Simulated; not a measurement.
# Al3GaN4: random displacements

This session takes Al3GaN4 and sets out to compute energies and forces of randomly disturbed cells.

Computed with an electronic-structure code (DFT PBEsol, scalar-relativistic, plane waves, PAW, unless a step's input says otherwise).

2 further runs of the same task are left out: 2 set aside as unsound or not needed. Runs told in other sessions of the task aren't counted.

### 1 The starting structure

The structure is cubic, space group P-43m (No. 215). Conventional cell: a = 4.407 Å, b = 4.407 Å, c = 4.407 Å, α = 90.00°, β = 90.00°, γ = 90.00°. Around Al (site symmetry -42m) lie 4 N at 1.90 Å. Ga (site symmetry -43m) is surrounded by 4 N at 1.95 Å. N (site symmetry 3m) is surrounded by 3 Al at 1.90 Å and 1 Ga at 1.95 Å.

Coordinates:

```cif
data_structure
_symmetry_space_group_name_H-M 'P-43m'
_symmetry_Int_Tables_number 215
_cell_length_a 4.4070
_cell_length_b 4.4070
_cell_length_c 4.4070
_cell_angle_alpha 90.000
_cell_angle_beta 90.000
_cell_angle_gamma 90.000
_cell_volume 85.59
loop_
_atom_site_label
_atom_site_type_symbol
_atom_site_symmetry_multiplicity
_atom_site_Wyckoff_symbol
_atom_site_fract_x
_atom_site_fract_y
_atom_site_fract_z
_atom_site_occupancy
Al1 Al 3 c 0.50000 0.50000 0.00000 1
Ga1 Ga 1 a 0.00000 0.00000 0.00000 1
N1 N 4 e 0.74471 0.74471 0.25529 1
```

It goes back to an entry of the Materials Project, which need not be the stable form.

This cell was relaxed beforehand with the same method: volume 10.70 Å³/atom, gap on the mesh 3.32 eV.

### 2 The reference cell

Reference values: F = -6840.5723 eV; pressure 0.03 GPa; largest force 0.000 eV/Å; gap on the mesh 3.32 eV. It was computed beforehand with the settings of the runs below.

### 3 Setting up random displacements

All atoms are moved at random with no net shift, in some cells together with a random strain.

### 4 rms move = 0.263 Å

Input file input.yaml:

```yaml
crystal:
  lattice:
    - [4.3445638517, -0.0004119117, -0.0646705312]
    - [-0.0004119117, 4.4795721252, -0.0405427746]
    - [-0.0646705312, -0.0405427746, 4.3499702659]
  atoms:
    - { symbol: Al, position: [0.4530174033, 0.4679263884, 0.0100571018] }
    - { symbol: Al, position: [0.4850649078, -0.0549328485, 0.5276586109] }
    - { symbol: Al, position: [0.016848201, 0.5652717661, 0.5337124581] }
    - { symbol: Ga, position: [-0.0154186422, 0.0388235252, 0.0132180779] }
    - { symbol: "N", position: [0.746632998, 0.737464828, 0.2643474982] }
    - { symbol: "N", position: [0.7451396948, 0.3071026561, 0.7255872631] }
    - { symbol: "N", position: [0.2706269134, 0.7508774667, 0.7271059856] }
    - { symbol: "N", position: [0.2980885238, 0.1874662181, 0.1983130044] }
basis:
  ecutwfc: 420
kpoints:
  mp_grid: { grid: [6, 6, 6] }
hamiltonian:
  xc: pbesol
scf:
  occupations: { method: gaussian, width: 0.05 }
output:
  forces: true
  stress: true
  eigenvalues: true
```

The run is started by

```
$ dft run input.yaml --threads 2 --pin off --max-ram 5120MiB --backend cpu --events-out ev --progress --plain --runs-dir out
```

The log of the run (excerpt; [...] marks lines left out):

```text
Warning: RAYON_NUM_THREADS=2 ignored (pool sized by the plan → 2); use --threads N
[...]
Pseudopotentials: kind: paw
Pseudopotential: Al, paw, valence charge 3, recommended cutoff 420 eV (normal), Al.paw
Pseudopotential: Ga, paw, valence charge 13, recommended cutoff 420 eV (normal), Ga.paw
Pseudopotential: N, paw, valence charge 5, recommended cutoff 420 eV (normal), N.paw
Functional definition: PBEsol
[...]
Crystal: 8 atoms, lattice volume = 84.632 Å³
Basis set: ecut = 420 eV, 1663 PW (Γ), exchange–correlation on 60×60×60 points (8 copies of the dense FFT grid, shifted against one another)
Bands: 29, of which v1, the nominal top of the filled ones, is band 21 counted from 1 (20 counted from 0)
Symmetry: 1 space group operations
Space group: P1 (ITA 1), of the structure as read, at distance tolerance 4.4e-5 Å
k-points: 112 of 216 (time reversal used)
[...]
SCF iter   1: F=—  HF=-6835.267591 eV  |F-HF|=—  |Δ(HF+E_count)|=         —  Δρ=1.15e-2  dr2=1.13e-1  ethr=1.77e-3  ⟨swp⟩=6.9  Hψ=17466  notcnv=0  defer=8
[...]
SCF iter   7: F=-6835.235864 eV  HF=-6835.235864 eV  |F-HF|=6.75e-8  |Δ(HF+E_count)|=   2.33e-8  Δρ=9.06e-6  dr2=6.80e-8  ethr=2.38e-10  ⟨swp⟩=8.8  Hψ=13349  notcnv=0
[...]
SCF converged after 7 iterations
Free energy (F): -6835.235864 eV
[...]
E sigma→0 (E₀):  -6835.235864 eV
Fermi energy:    9.119615 eV
[...]
--- Forces (eV/Å), atoms counted from 1 ---
  atom   1  Al     4.62552616     3.78165977    -1.97153616
  atom   2  Al     6.36274244     7.62877365    -5.89561837
  atom   3  Al    -5.91269408    -5.79223852    -4.07110041
  atom   4  Ga    -4.38633485    -2.16359011    -1.95913632
  atom   5  N     -0.02691925     0.35722591    -1.33528032
  atom   6  N     -0.10181105    -2.56253545     0.90755697
  atom   7  N     -1.15249874    -1.58367232     8.62402399
  atom   8  N      0.59200649     0.33441944     5.70107992
[...]
--- Stress (GPa, compression-positive) ---
       31.400898      19.502077       4.524693
       19.502141      16.916739      -0.432661
        4.524711      -0.432611      18.837214
  P = ⅓ Tr σ = 22.3850 GPa (223.850 kbar)
--- Band table (eV; the first three rows and the last of 112) ---
  k-point 0: bands = ["-7.9831", "-6.6922", "-5.8203", "-5.5701", "-5.2913", "-5.2610", "-4.6953", "-4.0109", "-3.7043", "1.8726", "2.4231", "2.6996", "4.8581", "5.0117", "5.5046", "5.7425", "5.9742", "6.2179", "7.2095", "7.8895", "7.9866", "10.2310", "10.5692", "10.8085", "11.7946", [...]
[...]
```

Wall time 26 s (2 threads of AMD EPYC (Zen 3), shared host); peak memory 0.5 GiB.

### 5 Point rms move = 0.044 Å

Input file input.yaml:

```yaml
crystal:
  lattice:
    - [4.6139664285, -0.0031001993, 0.0393926549]
    - [-0.0031001993, 4.2697713279, 0.0745913357]
    - [0.0393926549, 0.0745913357, 4.5079498193]
  atoms:
    - { symbol: Al, position: [0.4971351422, 0.5067398752, 0.0046072895] }
    - { symbol: Al, position: [0.4991090577, -0.0106177508, 0.5070906761] }
    - { symbol: Al, position: [-0.0012484358, 0.5022982534, 0.503534932] }
    - { symbol: Ga, position: [0.0017427829, -0.0042054272, 0.0007972447] }
    - { symbol: "N", position: [0.7446530079, 0.7377773822, 0.2437349684] }
    - { symbol: "N", position: [0.7396290483, 0.2657795592, 0.7362971902] }
    - { symbol: "N", position: [0.2631259832, 0.7445866802, 0.7518338746] }
    - { symbol: "N", position: [0.2558534136, 0.257641428, 0.2521038243] }
basis:
  ecutwfc: 420
kpoints:
  mp_grid: { grid: [6, 6, 6] }
hamiltonian:
  xc: pbesol
scf:
  occupations: { method: gaussian, width: 0.05 }
output:
  forces: true
  stress: true
  eigenvalues: true
```

The run is started by

```
$ dft run input.yaml --threads 2 --pin off --max-ram 5120MiB --backend cpu --events-out ev --progress --plain --runs-dir out
```

The log of the run (excerpt; [...] marks lines left out):

```text
[...]
SCF converged after 7 iterations
Free energy (F): -6840.132629 eV
[...]
E sigma→0 (E₀):  -6840.132629 eV
Fermi energy:    8.678152 eV
[...]
--- Forces (eV/Å), atoms counted from 1 ---
  atom   1  Al     0.55462194    -0.82323548    -0.29573099
  atom   2  Al     0.57150206     1.16457290    -0.95627978
  atom   3  Al     0.50974146    -0.08095620    -0.51888128
  atom   4  Ga    -0.00077206     0.86436753    -0.24295404
  atom   5  N      0.01154828     0.43579707     1.01489285
  atom   6  N      0.00669278    -0.87927336     0.72606850
  atom   7  N     -1.24750551    -0.19826947    -0.36357218
  atom   8  N     -0.40579704    -0.48304224     0.63646624
[...]
--- Stress (GPa, compression-positive) ---
      -10.413616       2.240710      -3.935360
        2.240712      -1.503623      -7.568247
       -3.935366      -7.568240      -6.129913
  P = ⅓ Tr σ = -6.0157 GPa (-60.157 kbar)
--- Band table (eV; the first three rows and the last of 112) ---
  k-point 0: bands = ["-7.8411", "-6.4555", "-6.2597", "-6.1779", "-5.6904", "-5.6646", "-4.7742", "-4.6334", "-4.4337", "1.3591", "2.1186", "2.6088", "4.7078", "4.9173", "5.2034", "5.2768", "5.3267", "5.6533", "6.9135", "7.0785", "7.3039", "10.0524", "10.2453", "10.3589", "10.7873", [...]
[...]
```

Run time: 28 s. Hardware: 2 threads of AMD EPYC (Zen 3), shared host; peak memory 0.51 GiB.

### 6 Point rms move = 0.044 Å

Input file input.yaml:

```yaml
crystal:
  lattice:
    - [4.4449045139, -0.0418776154, 0.0345219409]
    - [-0.0418776154, 4.4152096571, -0.0053242646]
    - [0.0345219409, -0.0053242646, 4.4105045906]
  atoms:
    - { symbol: Al, position: [0.503674379, 0.5065764198, -0.0002052773] }
    - { symbol: Al, position: [0.5096231664, 0.0022104708, 0.5077708506] }
    - { symbol: Al, position: [-0.0079334454, 0.4942946305, 0.504777693] }
    - { symbol: Ga, position: [-0.0067022295, -0.0037144506, -0.0003417628] }
    - { symbol: "N", position: [0.741780177, 0.74650667, 0.2532335526] }
    - { symbol: "N", position: [0.7471344384, 0.2618773188, 0.7349658053] }
    - { symbol: "N", position: [0.2651916115, 0.7448570377, 0.7488396659] }
    - { symbol: "N", position: [0.2472319027, 0.2473919028, 0.2509594728] }
basis:
  ecutwfc: 420
kpoints:
  mp_grid: { grid: [6, 6, 6] }
hamiltonian:
  xc: pbesol
scf:
  occupations: { method: gaussian, width: 0.05 }
output:
  forces: true
  stress: true
  eigenvalues: true
```

The run is started by

```
$ dft run input.yaml --threads 2 --pin off --max-ram 5120MiB --backend cpu --events-out ev --progress --plain --runs-dir out
```

The log of the run (excerpt; [...] marks lines left out):

```text
Warning: RAYON_NUM_THREADS=2 ignored (pool sized by the plan → 2); use --threads N
[...]
[... 5 set-up lines as earlier in the session ...]
[...]
Crystal: 8 atoms, lattice volume = 86.544 Å³
Basis set: ecut = 420 eV, 1727 PW (Γ), exchange–correlation on 60×60×60 points (8 copies of the dense FFT grid, shifted against one another)
Bands: 29, of which v1, the nominal top of the filled ones, is band 21 counted from 1 (20 counted from 0)
[... 2 set-up lines as earlier in the session ...]
k-points: 112 of 216 (time reversal used)
[...]
SCF converged after 7 iterations
Free energy (F): -6840.308460 eV
[...]
E sigma→0 (E₀):  -6840.308460 eV
Fermi energy:    8.885042 eV
[...]
--- Forces (eV/Å), atoms counted from 1 ---
  atom   1  Al    -0.71074898    -0.72726265     0.16567932
  atom   2  Al    -1.16276133    -0.01111808    -0.98501546
  atom   3  Al     1.64144233     1.04136002    -1.13494736
  atom   4  Ga     0.71153319     0.29954381    -0.32206111
  atom   5  N      0.26138177    -0.28649892     0.58548031
  atom   6  N     -0.51739216    -0.66261992     1.50788843
  atom   7  N     -0.85197705    -0.12790371    -0.26495621
  atom   8  N      0.62848186     0.47450769     0.44791042
[...]
--- Stress (GPa, compression-positive) ---
       -1.843583       5.811890      -3.517170
        5.811898      -0.609331      -0.446374
       -3.517187      -0.446360      -0.691306
  P = ⅓ Tr σ = -1.0481 GPa (-10.481 kbar)
--- Band table (eV; the first three rows and the last of 112) ---
[... band rows left out ...]
[...]
```

It took 29 s on 2 threads of AMD EPYC (Zen 3), shared host; peak memory 0.51 GiB.

### 7 Point rms move = 0.385 Å

Input file input.yaml:

```yaml
crystal:
  lattice:
    - [4.4069948404, 0.0, 0.0]
    - [0.0, 4.4069948404, 0.0]
    - [0.0, 0.0, 4.4069948404]
  atoms:
    - { symbol: Al, position: [0.4953528265, 0.4805287403, 0.0627681376] }
    - { symbol: Al, position: [0.5928955817, 0.0185393801, 0.5014328467] }
    - { symbol: Al, position: [-0.0010041186, 0.5429976373, 0.4802205002] }
    - { symbol: Ga, position: [0.0133983701, 0.057099312, 0.0410964566] }
    - { symbol: "N", position: [0.753437477, 0.7834836364, 0.2634663128] }
    - { symbol: "N", position: [0.6714901128, 0.228971426, 0.7073045274] }
    - { symbol: "N", position: [0.1311495648, 0.6749912056, 0.7218396972] }
    - { symbol: "N", position: [0.3432801857, 0.2133886623, 0.2218715215] }
basis:
  ecutwfc: 420
kpoints:
  mp_grid: { grid: [6, 6, 6] }
hamiltonian:
  xc: pbesol
scf:
  occupations: { method: gaussian, width: 0.05 }
output:
  forces: true
  stress: true
  eigenvalues: true
```

The run is started by

```
$ dft run input.yaml --threads 2 --pin off --max-ram 5120MiB --backend cpu --events-out ev --progress --plain --runs-dir out
```

The log of the run (excerpt; [...] marks lines left out):

```text
Warning: RAYON_NUM_THREADS=2 ignored (pool sized by the plan → 2); use --threads N
[...]
[... 5 set-up lines as earlier in the session ...]
[...]
Crystal: 8 atoms, lattice volume = 85.591 Å³
Basis set: ecut = 420 eV, 1743 PW (Γ), exchange–correlation on 60×60×60 points (8 copies of the dense FFT grid, shifted against one another)
Bands: 29, of which v1, the nominal top of the filled ones, is band 21 counted from 1 (20 counted from 0)
[... 2 set-up lines as earlier in the session ...]
k-points: 112 of 216 (time reversal used)
[...]
SCF converged after 7 iterations
Free energy (F): -6822.893534 eV
[...]
E sigma→0 (E₀):  -6822.893534 eV
Fermi energy:    8.476393 eV
[...]
--- Forces (eV/Å), atoms counted from 1 ---
  atom   1  Al     4.47986262     9.21541163    -8.94488188
  atom   2  Al   -12.24581997   -18.05467185   -16.24562207
  atom   3  Al   -11.71842058   -14.11376770   -20.13700981
  atom   4  Ga    -1.01014055    -2.84729729    -4.25094519
  atom   5  N      1.08361772    -4.66037510    -4.50531273
  atom   6  N     10.56788869    21.98939413    22.57896070
  atom   7  N     15.60623967    14.36172884    25.37049224
  atom   8  N     -6.76319260    -5.89044520     6.13441561
[...]
--- Stress (GPa, compression-positive) ---
       28.474295      32.306529      27.683805
       32.306507      72.636645      51.203385
       27.683768      51.203384      92.621693
  P = ⅓ Tr σ = 64.5775 GPa (645.775 kbar)
--- Band table (eV; the first three rows and the last of 112) ---
[... band rows left out ...]
[...]
```

Wall time 33 s (2 threads of AMD EPYC (Zen 3), shared host); peak memory 0.51 GiB.

### 8 Point rms move = 0.046 Å

Input file input.yaml:

```yaml
crystal:
  lattice:
    - [4.3771157713, 0.0255076834, -0.0004253755]
    - [0.0255076834, 4.3451716294, -0.0886913247]
    - [-0.0004253755, -0.0886913247, 4.3031963556]
  atoms:
    - { symbol: Al, position: [0.5059427653, 0.5027755909, 0.0092452252] }
    - { symbol: Al, position: [0.5031297792, -0.0141641288, 0.4965049684] }
    - { symbol: Al, position: [-0.0013476562, 0.5025573298, 0.500161992] }
    - { symbol: Ga, position: [-0.0020965165, -0.0027254114, -0.0125330654] }
    - { symbol: "N", position: [0.7455573646, 0.7530556115, 0.2574858057] }
    - { symbol: "N", position: [0.7389283131, 0.2635931226, 0.7444848984] }
    - { symbol: "N", position: [0.258066939, 0.7367026937, 0.7519390217] }
    - { symbol: "N", position: [0.2518190115, 0.2582051917, 0.2527111538] }
basis:
  ecutwfc: 420
kpoints:
  mp_grid: { grid: [6, 6, 6] }
hamiltonian:
  xc: pbesol
scf:
  occupations: { method: gaussian, width: 0.05 }
output:
  forces: true
  stress: true
  eigenvalues: true
```

The run is started by

```
$ dft run input.yaml --threads 2 --pin off --max-ram 5120MiB --backend cpu --events-out ev --progress --plain --runs-dir out
```

The log of the run (excerpt; [...] marks lines left out):

```text
[...]
SCF converged after 7 iterations
Free energy (F): -6840.148476 eV
[...]
E sigma→0 (E₀):  -6840.148476 eV
Fermi energy:    9.637932 eV
[...]
--- Forces (eV/Å), atoms counted from 1 ---
  atom   1  Al    -1.00289103    -0.46589359    -0.09693705
  atom   2  Al    -1.46014391     1.95473583     0.99108080
  atom   3  Al    -0.20723574    -0.38739839     0.11270162
  atom   4  Ga    -0.22283363     0.84451677     0.72220585
  atom   5  N      1.25320188    -0.82318611    -0.59894904
  atom   6  N      0.64759724    -0.79641886    -0.51511500
  atom   7  N      0.42828630     0.32938532    -0.68954831
  atom   8  N      0.56403867    -0.65578508     0.07453138
[...]
--- Stress (GPa, compression-positive) ---
        9.852925      -4.909409      -2.815072
       -4.909411      10.445821      11.395866
       -2.815071      11.395884      12.142485
  P = ⅓ Tr σ = 10.8137 GPa (108.137 kbar)
--- Band table (eV; the first three rows and the last of 112) ---
  k-point 0: bands = ["-7.4247", "-5.6277", "-5.4615", "-5.3877", "-4.6557", "-4.6447", "-3.8071", "-3.6457", "-3.5103", "2.0775", "2.9957", "3.0586", "5.7846", "5.8649", "5.9448", "5.9804", "6.0277", "6.2943", "7.9200", "8.0389", "8.1882", "11.0877", "11.3786", "11.5426", "11.9127", [...]
[...]
```

It took 26 s on 2 threads of AMD EPYC (Zen 3), shared host; peak memory 0.49 GiB.

[end of part 1 of 2]
